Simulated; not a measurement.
# Cu2O: a point defect seen from the nuclei (As on an O site), part 3 of 4

How do the nuclei near a point defect see it? The defect is As on an O site in Cu2O (cell charge -1), first unrelaxed. The cell is a supercell built from a structure deposited in the COD (the entry's cell lengths or inner coordinates differ somewhat from later room-temperature determinations). Planned: a single point, then a relaxation, then r2SCAN, then a check of total_charge with ecutwfc.

DFT, PBE, plane-wave PAW, default files, scalar-relativistic, as far as a step names no other.

## (4) R2SCAN at the relaxed positions

The COD entry's cell or inner coordinates are ideal or old and differ from later refinements, so a difference from it is no clean test against experiment.

File input.yaml:

```yaml
crystal:
  lattice:
    - [-4.26, 4.26, 4.26]
    - [4.26, -4.26, 4.26]
    - [4.26, 4.26, -4.26]
  atoms:
    - { symbol: Cu, position: [0.2952973269, 0.2952973269, 0.2952973269] }
    - { symbol: Cu, position: [0.7490567451, 0.7490567451, 0.2325908422] }
    - { symbol: Cu, position: [0.7490567451, 0.2325908422, 0.7490567451] }
    - { symbol: Cu, position: [0.2325908422, 0.7490567451, 0.7490567451] }
    - { symbol: Cu, position: [0.7674091578, 0.5164659028, 0.5164659028] }
    - { symbol: Cu, position: [0.2509432549, 0.0, 0.4835340972] }
    - { symbol: Cu, position: [0.2509432549, 0.4835340972, 0.0] }
    - { symbol: Cu, position: [0.7047026731, 0.0, 0.0] }
    - { symbol: Cu, position: [0.5164659028, 0.5164659028, 0.7674091578] }
    - { symbol: Cu, position: [0.0, 0.0, 0.7047026731] }
    - { symbol: Cu, position: [0.0, 0.4835340972, 0.2509432549] }
    - { symbol: Cu, position: [0.4835340972, 0.0, 0.2509432549] }
    - { symbol: Cu, position: [0.5164659028, 0.7674091578, 0.5164659028] }
    - { symbol: Cu, position: [0.0, 0.2509432549, 0.4835340972] }
    - { symbol: Cu, position: [0.0, 0.7047026731, 0.0] }
    - { symbol: Cu, position: [0.4835340972, 0.2509432549, 0.0] }
    - { symbol: As, position: [0.0, 0.0, 0.0] }
    - { symbol: O, position: [0.5, 0.5, 0.0] }
    - { symbol: O, position: [0.5, 0.0, 0.5] }
    - { symbol: O, position: [0.0, 0.5, 0.5] }
    - { symbol: O, position: [0.5422386085, 0.5422386085, 0.5422386085] }
    - { symbol: O, position: [0.0, 0.0, 0.4577613915] }
    - { symbol: O, position: [0.0, 0.4577613915, 0.0] }
    - { symbol: O, position: [0.4577613915, 0.0, 0.0] }
total_charge: -1
kpoints:
  mp_grid: { grid: [3, 3, 3] }
scf:
  occupations: { method: fermi_dirac, width: 0.01 }
hamiltonian:
  xc: r2scan
  pseudopotentials: { kind: paw }
output:
  forces: true
  stress: true
  populations: true
  efg:
    quadrupole_moments_barn: { Cu: -0.22, As: 0.311, O: -0.02558 }
    contact_densities: true
  write_density: true
  write_potential: true
  elf: true
  volumetric_format: npy
```

Launch:

```sh
$ dft run input.yaml --threads 1 --pin off --max-ram 3072MiB --backend cpu --events-out ev --progress --plain --runs-dir out
```

Standard output:

```text
Warning: RAYON_NUM_THREADS=1 ignored (pool sized by the plan → 1); use --threads N
Engine: dft, x86_64-unknown-linux-gnu
Pseudopotentials: kind: paw
Pseudopotential: Cu, paw, valence charge 19, recommended cutoff 500 eV (meta_gga), Cu.paw
Pseudopotential: As, paw, valence charge 15, recommended cutoff 500 eV (meta_gga), As.paw
Pseudopotential: O, paw, valence charge 6, recommended cutoff 500 eV (meta_gga), O.paw
Functional definition: r2SCAN
  parameter k0 = 0.174
  parameter k1 = 0.065
  parameter a1 = 4.9479
  exchange = r2scan_x(k0 = k0, k1 = k1, a1 = a1)
  correlation = r2scan_c
Crystal: 24 atoms, lattice volume = 309.235 Å³
Basis set: ecut = 500 eV, 7803 PW (Γ), exchange–correlation on 216×216×216 points (64 copies of the dense FFT grid, shifted against one another)
Bands: 218, of which v1, the nominal top of the filled ones, is band 181 counted from 1 (180 counted from 0)
Symmetry: 24 space group operations
Space group: I-43m (ITA 217), of the structure as read, at distance tolerance 6.8e-5 Å
k-points: 4 of 27 (time reversal used)
Non-local potential: Cu, projectors of the file, l = 0: 3, l = 1: 2, l = 2: 3, l = 3: 1
Non-local potential: As, projectors of the file, l = 0: 2, l = 1: 2, l = 2: 3, l = 3: 1
Non-local potential: O, projectors of the file, l = 0: 2, l = 1: 2, l = 2: 1
PAW form: soft (Blöchl's): semilocal exchange-correlation on the pseudo side does not see the compensation charge
PAW frozen core: Cu, regenerated for the run's functional (the file was generated under x = pbe(κ = 0.804, μ = 0.2195149727645171), c = pbe(β = 0.06672455060314922))
PAW frozen core: As, regenerated for the run's functional (the file was generated under x = pbe(κ = 0.804, μ = 0.2195149727645171), c = pbe(β = 0.06672455060314922))
PAW frozen core: O, regenerated for the run's functional (the file was generated under x = pbe(κ = 0.804, μ = 0.2195149727645171), c = pbe(β = 0.06672455060314922))
PAW one-centre angular grid: Cu, 590 points (default); XC on 160 Gauss nodes
PAW one-centre angular grid: As, 590 points (default); XC on 160 Gauss nodes
PAW one-centre angular grid: O, 302 points (default); XC on 160 Gauss nodes
Initial density: superposition of atomic densities (neutral atoms scaled as one to the charged cell's electrons: chi_scale 0, normalization atom), corrected by the library's trained network
Initial wavefunctions: pseudopotential atomic-orbital guess
Functional: x = r2scan, c = r2scan; τ floored in thin density (d = 2e-4 eV/Å³)
SCF iter   1: F=—  HF=-114922.575673 eV  |F-HF|=—  |Δ(HF+E_count)|=         —  Δρ=1.27e-2  dr2=4.31e-1  dr2_τ=5.42e-1  ethr=1.77e-3  ⟨swp⟩=6.0  Hψ=3167  notcnv=0
preconditioner: auto → Resta (q_TF=auto, 2.801 Å⁻¹)  ε∞=9.6  [insulator: Δε(μ)=0.942 eV  Ē_g=10.761 eV  σ=0.010 eV  W_gap=1.00  n_scr=134 (ndim 8)  ℏωp=31.6 eV  f_vac=0.016  D(μ)=0.00/eV (n_scr^D=0)  ε∞_Penn≈9.6]
SCF iter   2: F=—  HF=-114922.795789 eV  |F-HF|=—  |Δ(HF+E_count)|=   2.20e-1  Δρ=8.70e-3  dr2=1.28e-1  dr2_τ=2.81e-3  ethr=1.19e-4  ⟨swp⟩=2.0  Hψ=1490  notcnv=0  defer=116
SCF iter   3: F=—  HF=-114922.815921 eV  |F-HF|=—  |Δ(HF+E_count)|=   2.01e-2  Δρ=2.98e-3  dr2=3.25e-2  dr2_τ=1.40e-3  ethr=3.55e-5  ⟨swp⟩=3.0  Hψ=1194  notcnv=0  defer=116
SCF iter   4: F=—  HF=-114922.861647 eV  |F-HF|=—  |Δ(HF+E_count)|=   4.57e-2  Δρ=4.34e-3  dr2=3.52e-2  dr2_τ=3.27e-4  ethr=8.96e-6  ⟨swp⟩=2.0  Hψ=1492  notcnv=0  defer=116
SCF iter   5: F=—  HF=-114922.872115 eV  |F-HF|=—  |Δ(HF+E_count)|=   1.05e-2  Δρ=3.52e-3  dr2=2.59e-2  dr2_τ=2.46e-4  ethr=8.96e-6  ⟨swp⟩=2.8  Hψ=1260  notcnv=0  defer=116
SCF iter   6: F=—  HF=-114922.865576 eV  |F-HF|=—  |Δ(HF+E_count)|=   6.54e-3  Δρ=5.70e-4  dr2=7.51e-4  dr2_τ=2.47e-5  ethr=7.16e-6  ⟨swp⟩=2.0  Hψ=1464  notcnv=0  defer=116
SCF iter   7: F=—  HF=-114922.865487 eV  |F-HF|=—  |Δ(HF+E_count)|=   8.90e-5  Δρ=3.28e-4  dr2=2.78e-4  dr2_τ=6.68e-6  ethr=2.07e-7  ⟨swp⟩=2.0  Hψ=1166  notcnv=0  defer=116
SCF iter   8: F=—  HF=-114922.865564 eV  |F-HF|=—  |Δ(HF+E_count)|=   7.70e-5  Δρ=7.34e-5  dr2=2.70e-5  dr2_τ=1.07e-6  ethr=7.68e-8  ⟨swp⟩=2.0  Hψ=1185  notcnv=0  defer=116
SCF iter   9: F=—  HF=-114922.865384 eV  |F-HF|=—  |Δ(HF+E_count)|=   1.81e-4  Δρ=3.89e-5  dr2=3.82e-6  dr2_τ=1.51e-7  ethr=7.45e-9  ⟨swp⟩=2.0  Hψ=1204  notcnv=0  defer=116
SCF iter  10: F=—  HF=-114922.865385 eV  |F-HF|=—  |Δ(HF+E_count)|=   1.60e-6  Δρ=2.29e-5  dr2=1.31e-6  dr2_τ=1.06e-7  ethr=1.05e-9  ⟨swp⟩=2.0  Hψ=1224  notcnv=0  defer=116
SCF iter  11: F=-114922.865385 eV  HF=-114922.865385 eV  |F-HF|=1.80e-8  |Δ(HF+E_count)|=   2.97e-7  Δρ=4.74e-6  dr2=6.25e-8  dr2_τ=3.92e-9  ethr=2.76e-11  ⟨swp⟩=10.2  Hψ=6210  notcnv=0
SCF 1 converged in 11 iterations: F = -114922.865385 eV  dr2 = 6.25e-8
SCF converged after 11 iterations
Free energy (F): -114922.865385 eV
Harris-Foulkes:  -114922.865385 eV  (|F-HF|=1.80e-8)
Internal energy: -114922.865385 eV  (E = F + TS)
E sigma→0 (E₀):  -114922.865385 eV
Fermi energy:    12.120204 eV
--- Per-component energies (eV) ---
  E_band       = -7771.688354
  E_kinetic    = 6151.017804
  E_local      = -80019.100304  (includes V_loc(G=0)·N_el)
  E_nonlocal   = 6083.584945
  E_hartree    = 35313.882779
  E_xc         = -1918.176166
  E_vxc        = -2798.022047  (∫ρ·V_xc dr)
  E_paw        = -29882.103213  (= ΣΔE_a)
  E_vpaw       = -8007.749713  (= ΣTr[D̂ρ^β])
  E_aug_tail   = 0.009836  (compensation charges beyond the density's cutoff)
  E_vtau       = 190.839257  (kinetic-family band-sum trace: ∫τ·v_τ [+ j·A + Jᵃ·Aᵃ] dr)
  E_ewald      = -50645.482344
  E_core_change = -6.498722  (= ΣΔE_core)
  E_smearing   = -0.000000  (= −TS)
  E_closure    = -0.000000  (closes the sum)
  E_deformation_potential = -17.196773  (in the stress; not in F)
  Σ components = -114922.865385   (vs F -114922.865385, Δ=0.00e0)
--- Forces (eV/Å), atoms counted from 1 ---
  atom   1  Cu     0.03564766     0.03564766     0.03564766
  atom   2  Cu     0.00137691     0.00137691     0.01613378
  atom   3  Cu     0.00137691     0.01613378     0.00137691
  atom   4  Cu     0.01613378     0.00137691     0.00137691
  atom   5  Cu     0.01613378    -0.00137691    -0.00137691
  atom   6  Cu     0.00137691    -0.01613378    -0.00137691
  atom   7  Cu     0.00137691    -0.00137691    -0.01613378
  atom   8  Cu     0.03564766    -0.03564766    -0.03564766
  atom   9  Cu    -0.00137691    -0.00137691     0.01613378
  atom  10  Cu    -0.03564766    -0.03564766     0.03564766
  atom  11  Cu    -0.01613378    -0.00137691     0.00137691
  atom  12  Cu    -0.00137691    -0.01613378     0.00137691
  atom  13  Cu    -0.00137691     0.01613378    -0.00137691
  atom  14  Cu    -0.01613378     0.00137691    -0.00137691
  atom  15  Cu    -0.03564766     0.03564766    -0.03564766
  atom  16  Cu    -0.00137691     0.00137691    -0.01613378
  atom  17  As     0.00000000    -0.00000000     0.00000000
  atom  18  O     -0.00000000    -0.00000000     0.00000000
  atom  19  O      0.00000000    -0.00000000     0.00000000
  atom  20  O     -0.00000000    -0.00000000    -0.00000000
  atom  21  O     -0.04362278    -0.04362278    -0.04362278
  atom  22  O      0.04362278     0.04362278    -0.04362278
  atom  23  O      0.04362278    -0.04362278     0.04362278
  atom  24  O     -0.04362278     0.04362278     0.04362278
  max |Σ_I F_I| component: 1.39e-17 eV/Å
--- Stress (GPa, compression-positive) ---
        8.688382      -0.000000       0.000000
        0.000000       8.688382      -0.000000
       -0.000000      -0.000000       8.688382
  P = ⅓ Tr σ = 8.6884 GPa (86.884 kbar)
--- PAW observables at the nuclei: V_zz in 10²¹ V/m², potentials from the cell's mean, atoms counted from 1 ---
  atom   1  Cu V_zz =   -11.357942   η = 0.0000   by run symmetry: allowed   C_q = +60.4194 MHz
            electrostatic potential = -3758.035449 V   contact ρ = 147429.095896 e/Å³
  atom   2  Cu V_zz =    -9.889895   η = 0.2366   by run symmetry: allowed   C_q = +52.6100 MHz
            electrostatic potential = -3757.955976 V   contact ρ = 147420.865594 e/Å³
  atom   3  Cu V_zz =    -9.889895   η = 0.2366   by run symmetry: allowed   C_q = +52.6100 MHz
            electrostatic potential = -3757.955976 V   contact ρ = 147420.865594 e/Å³
  atom   4  Cu V_zz =    -9.889895   η = 0.2366   by run symmetry: allowed   C_q = +52.6100 MHz
            electrostatic potential = -3757.955976 V   contact ρ = 147420.865594 e/Å³
  atom   5  Cu V_zz =    -9.889895   η = 0.2366   by run symmetry: allowed   C_q = +52.6100 MHz
            electrostatic potential = -3757.955976 V   contact ρ = 147420.865594 e/Å³
  atom   6  Cu V_zz =    -9.889895   η = 0.2366   by run symmetry: allowed   C_q = +52.6100 MHz
            electrostatic potential = -3757.955976 V   contact ρ = 147420.865594 e/Å³
  atom   7  Cu V_zz =    -9.889895   η = 0.2366   by run symmetry: allowed   C_q = +52.6100 MHz
            electrostatic potential = -3757.955976 V   contact ρ = 147420.865594 e/Å³
  atom   8  Cu V_zz =   -11.357942   η = 0.0000   by run symmetry: allowed   C_q = +60.4194 MHz
            electrostatic potential = -3758.035449 V   contact ρ = 147429.095896 e/Å³
  atom   9  Cu V_zz =    -9.889895   η = 0.2366   by run symmetry: allowed   C_q = +52.6100 MHz
            electrostatic potential = -3757.955976 V   contact ρ = 147420.865594 e/Å³
  atom  10  Cu V_zz =   -11.357942   η = 0.0000   by run symmetry: allowed   C_q = +60.4194 MHz
            electrostatic potential = -3758.035449 V   contact ρ = 147429.095896 e/Å³
  atom  11  Cu V_zz =    -9.889895   η = 0.2366   by run symmetry: allowed   C_q = +52.6100 MHz
            electrostatic potential = -3757.955976 V   contact ρ = 147420.865594 e/Å³
  atom  12  Cu V_zz =    -9.889895   η = 0.2366   by run symmetry: allowed   C_q = +52.6100 MHz
            electrostatic potential = -3757.955976 V   contact ρ = 147420.865594 e/Å³
  atom  13  Cu V_zz =    -9.889895   η = 0.2366   by run symmetry: allowed   C_q = +52.6100 MHz
            electrostatic potential = -3757.955976 V   contact ρ = 147420.865594 e/Å³
  atom  14  Cu V_zz =    -9.889895   η = 0.2366   by run symmetry: allowed   C_q = +52.6100 MHz
            electrostatic potential = -3757.955976 V   contact ρ = 147420.865594 e/Å³
  atom  15  Cu V_zz =   -11.357942   η = 0.0000   by run symmetry: allowed   C_q = +60.4194 MHz
            electrostatic potential = -3758.035449 V   contact ρ = 147429.095896 e/Å³
  atom  16  Cu V_zz =    -9.889895   η = 0.2366   by run symmetry: allowed   C_q = +52.6100 MHz
            electrostatic potential = -3757.955976 V   contact ρ = 147420.865594 e/Å³
  atom  17  As V_zz =    -0.000000   η = 0.0000   by run symmetry: forbidden   C_q = -0.0000 MHz
            electrostatic potential = -4518.083272 V   contact ρ = 235281.515618 e/Å³
  atom  18  O  V_zz =    +0.374997   η = 0.0000   by run symmetry: allowed   C_q = -0.2319 MHz
            electrostatic potential = -623.939695 V   contact ρ = 2150.164030 e/Å³
  atom  19  O  V_zz =    +0.374997   η = 0.0000   by run symmetry: allowed   C_q = -0.2319 MHz
            electrostatic potential = -623.939695 V   contact ρ = 2150.164030 e/Å³
  atom  20  O  V_zz =    +0.374997   η = 0.0000   by run symmetry: allowed   C_q = -0.2319 MHz
            electrostatic potential = -623.939695 V   contact ρ = 2150.164030 e/Å³
  atom  21  O  V_zz =    -3.169417   η = 0.0000   by run symmetry: allowed   C_q = +1.9604 MHz
            electrostatic potential = -624.176771 V   contact ρ = 2150.403134 e/Å³
  atom  22  O  V_zz =    -3.169417   η = 0.0000   by run symmetry: allowed   C_q = +1.9604 MHz
            electrostatic potential = -624.176771 V   contact ρ = 2150.403134 e/Å³
  atom  23  O  V_zz =    -3.169417   η = 0.0000   by run symmetry: allowed   C_q = +1.9604 MHz
            electrostatic potential = -624.176771 V   contact ρ = 2150.403134 e/Å³
  atom  24  O  V_zz =    -3.169417   η = 0.0000   by run symmetry: allowed   C_q = +1.9604 MHz
            electrostatic potential = -624.176771 V   contact ρ = 2150.403134 e/Å³
--- Band table (eV) ---
  k-point 0: bands = ["-104.4715", "-104.4709", "-104.4709", "-104.4707", "-104.4707", "-104.4707", "-104.4702", "-104.4702", "-104.4702", "-104.4702", "-104.4702", "-104.4702", "-104.3948", "-104.3948", "-104.3948", "-104.3948", "-60.4795", "-60.4732", "-60.4732", "-60.4690", "-60.4690", "-60.4690", "-60.4626", "-60.4626", "-60.4626", "-60.4605", "-60.4605", "-60.4605", "-60.3771", "-60.3760", "-60.3760", "-60.3760", "-60.2685", "-60.2685", "-60.2677", "-60.2677", "-60.2677", "-60.2663", "-60.2663", "-60.2663", "-60.2648", "-60.2648", "-60.2648", "-60.2636", "-60.2346", "-60.2341", "-60.2341", "-60.2337", "-60.2337", "-60.2337", "-60.2300", "-60.2300", "-60.2300", "-60.2295", "-60.2295", "-60.2295", "-60.1674", "-60.1674", "-60.1674", "-60.1673", "-60.1673", "-60.1673", "-60.1671", "-60.1671", "-23.7171", "-23.7171", "-23.7171", "-23.6941", "-23.6941", "-10.2938", "-9.9908", "-9.9908", "-9.8348", "-9.8348", "-9.8348", "-9.5690", "0.1737", "3.3435", "3.3435", "3.3435", "3.4805", "3.4805", "3.4805", "3.9702", "3.9702", "3.9702", "4.5656", "4.5656", "4.7594", "4.7594", "4.7594", "4.7911", "5.2701", "5.2701", "5.2701", "5.7205", "5.7205", "5.7205", "6.6292", "7.7670", "7.7670", "7.7670", "8.2192", "8.2192", "8.3825", "8.3825", "8.3825", "8.4027", "8.4027", "8.4027", "8.4707", "8.4707", "8.4728", "8.4728", "8.4728", "8.5895", "8.5895", "8.5895", "8.7039", "8.9288", "8.9288", "8.9288", "8.9895", "8.9895", "8.9895", "9.0564", "9.0564", "9.0722", "9.0722", "9.0722", "9.0974", "9.0974", "9.0974", "9.1222", "9.1792", "9.1792", "9.1792", "9.2817", "9.2817", "9.3511", "9.3511", "9.3511", "9.3565", "9.3565", "9.3963", "9.3963", "9.3963", "9.4209", "9.4621", "9.4621", "9.4647", "9.4647", "9.4647", "9.5576", "9.5576", "9.5576", "9.5603", "9.7550", "9.7550", "9.7550", "9.8679", "9.8679", "9.8679", "9.9163", "9.9163", "9.9163", "10.1095", "10.1095", "10.1095", "10.4767", "10.4767", "10.4767", "10.7607", "10.7607", "10.9883", "11.0204", "11.0204", "11.0204", "11.6345", "11.6345", "11.6345", "12.5949", "12.8010", "12.8010", "13.5763", "13.5763", "13.5763", "13.8186", "13.8186", "15.3412", "15.3990", "15.3990", "15.3990", "17.0881", "17.0881", "17.0881", "18.1687", "18.1687", "18.1687", "18.6793", "18.6793", "18.6793", "20.0523", "20.0523", "20.0523", "20.0932", "20.0932", "20.0932", "20.9406", "20.9406", "20.9406", "21.1806", "21.1806", "21.1806", "21.8303", "22.4185", "22.4185", "22.6155"]
[... 3 lines left out ...]
--- Löwdin populations: 24 sites ---
  site symbol       q [e]
     0     Cu     18.5856
     1     Cu     18.4368
     2     Cu     18.4368
     3     Cu     18.4368
     4     Cu     18.4368
     5     Cu     18.4368
     6     Cu     18.4368
     7     Cu     18.5856
     8     Cu     18.4368
     9     Cu     18.5856
    10     Cu     18.4368
    11     Cu     18.4368
    12     Cu     18.4368
    13     Cu     18.4368
    14     Cu     18.5856
    15     Cu     18.4368
    16     As     15.8967
    17      O      6.9906
    18      O      6.9906
    19      O      6.9906
    20      O      7.0050
    21      O      7.0050
    22      O      7.0050
    23      O      7.0050
  spilling = 0.004221 (of n_electrons = 362.000000)
```

It took 80 s on 1 thread of AMD EPYC 7R43 (Zen 3), shared host; peak memory 1.4 GiB.

State: gap on the mesh 0.96 eV, largest force 0.076 eV/Å, pressure 8.7 GPa.

Beside the values of step 3 (V_zz in 10²¹ V/m²):

```csv
site,atoms,"V_zz, PBE relaxed","V_zz, r2SCAN","η, PBE relaxed","η, r2SCAN"
As,17,0.00,0.00,–,–
Cu1,"1, 8, 10, …",-8.99,-11.36,0.00,0.00
O21,"21, 22, 23, …",-3.13,-3.17,0.00,0.00
Cu2,"2, 3, 4, …",-7.19,-9.89,0.31,0.24
O18,"18, 19, 20",0.44,0.37,0.00,0.00
```

The sizes of the gradients above 0.15 moved by 20 % in the median, 37 % at the site that moves most (small gradients counted from 0.15; Cu2, -7.19 to -9.89). The cutoff follows the datasets, from 420 to 500 eV.

Density in a lattice plane of the grid's cell (edges 7.38 and 7.38 Å, at 0.000 of the third edge), which holds Cu and As and O.

Ten even steps from ' ' (0.05 e/Å³) to '@' (67.60 e/Å³):
```
..                              ::::          ..
                                                
                                                
                                                
--::                                          ..
@@==                                          ==
::                                            ::
                                                
            ....                                
          --##==        ..                      
..        --++::                                
                                                
                                                
                      ..--..                    
                    ..####..                    
                    ..--::                      
                                                
                                                
....                            ..--::          
++::                  ..        ++@@--        ::
```
Columns run along the first of these edges and rows up along the second, over one cell in 24 and 20 even steps from the bottom left corner. Atoms in the plane (fractional): Cu at (0.25, 0.48), Cu at (0.70, 0.00), Cu at (1.00, 0.70), Cu at (0.48, 0.25), As at (0.00, 0.00), O at (0.50, 0.50), O at (1.00, 0.46), O at (0.46, 0.00).

ELF in the same plane.

Ten even steps from ' ' (0.03) to '@' (0.91):
```
..==**++--    ::**%%####%%++..::++++::::++##++::
**##**++::    ..==##%%##++......::::..--********
++==::::..      ..----::..  ........::--++******
..::........                ..........::--==--::
**++::........                    ......::....--
@@**::............                  ........::##
++::..  ............  ..::--::....    ......::++
....::::......::..  ::**##%%##==..    ..........
##%%##--  ::====::..++%%####%%**::        ..::++
**##%%--..**@@##::::%%**--**%%++..        --##%%
::**%%::::**%%==..==%%####%%**::        ..++%%**
%%%%++....::::....--####**==..          ::**%%%%
##++..  ..............  ..........      ..==##%%
..        ....    ..::==**==::......      ..::::
      ..............==@@@@==::........          
..--------........::--**==::..............    ..
++++****++::..  ..........................::--==
++++****++--      ..==**####==....::::....==****
::::==**++::    ::##%%####%%==..--**++::::**##==
::..==++==..  ..++%%**..**%%::::##@@**::--##++..
```
Columns run along the first of these edges and rows up along the second, over one cell in 24 and 20 even steps from the bottom left corner. Atoms in the plane (fractional): Cu at (0.25, 0.48), Cu at (0.70, 0.00), Cu at (1.00, 0.70), Cu at (0.48, 0.25), As at (0.00, 0.00), O at (0.50, 0.50), O at (1.00, 0.46), O at (0.46, 0.00).

Both are smooth fields of the valence electrons: close to the nuclei they are not physical.

Outside the cores ELF peaks at 0.85 in the shell around O, 0.6 Å from O; 0.71 on the As–Cu line, 0.9 Å from As.

[end of part 3 of 4]
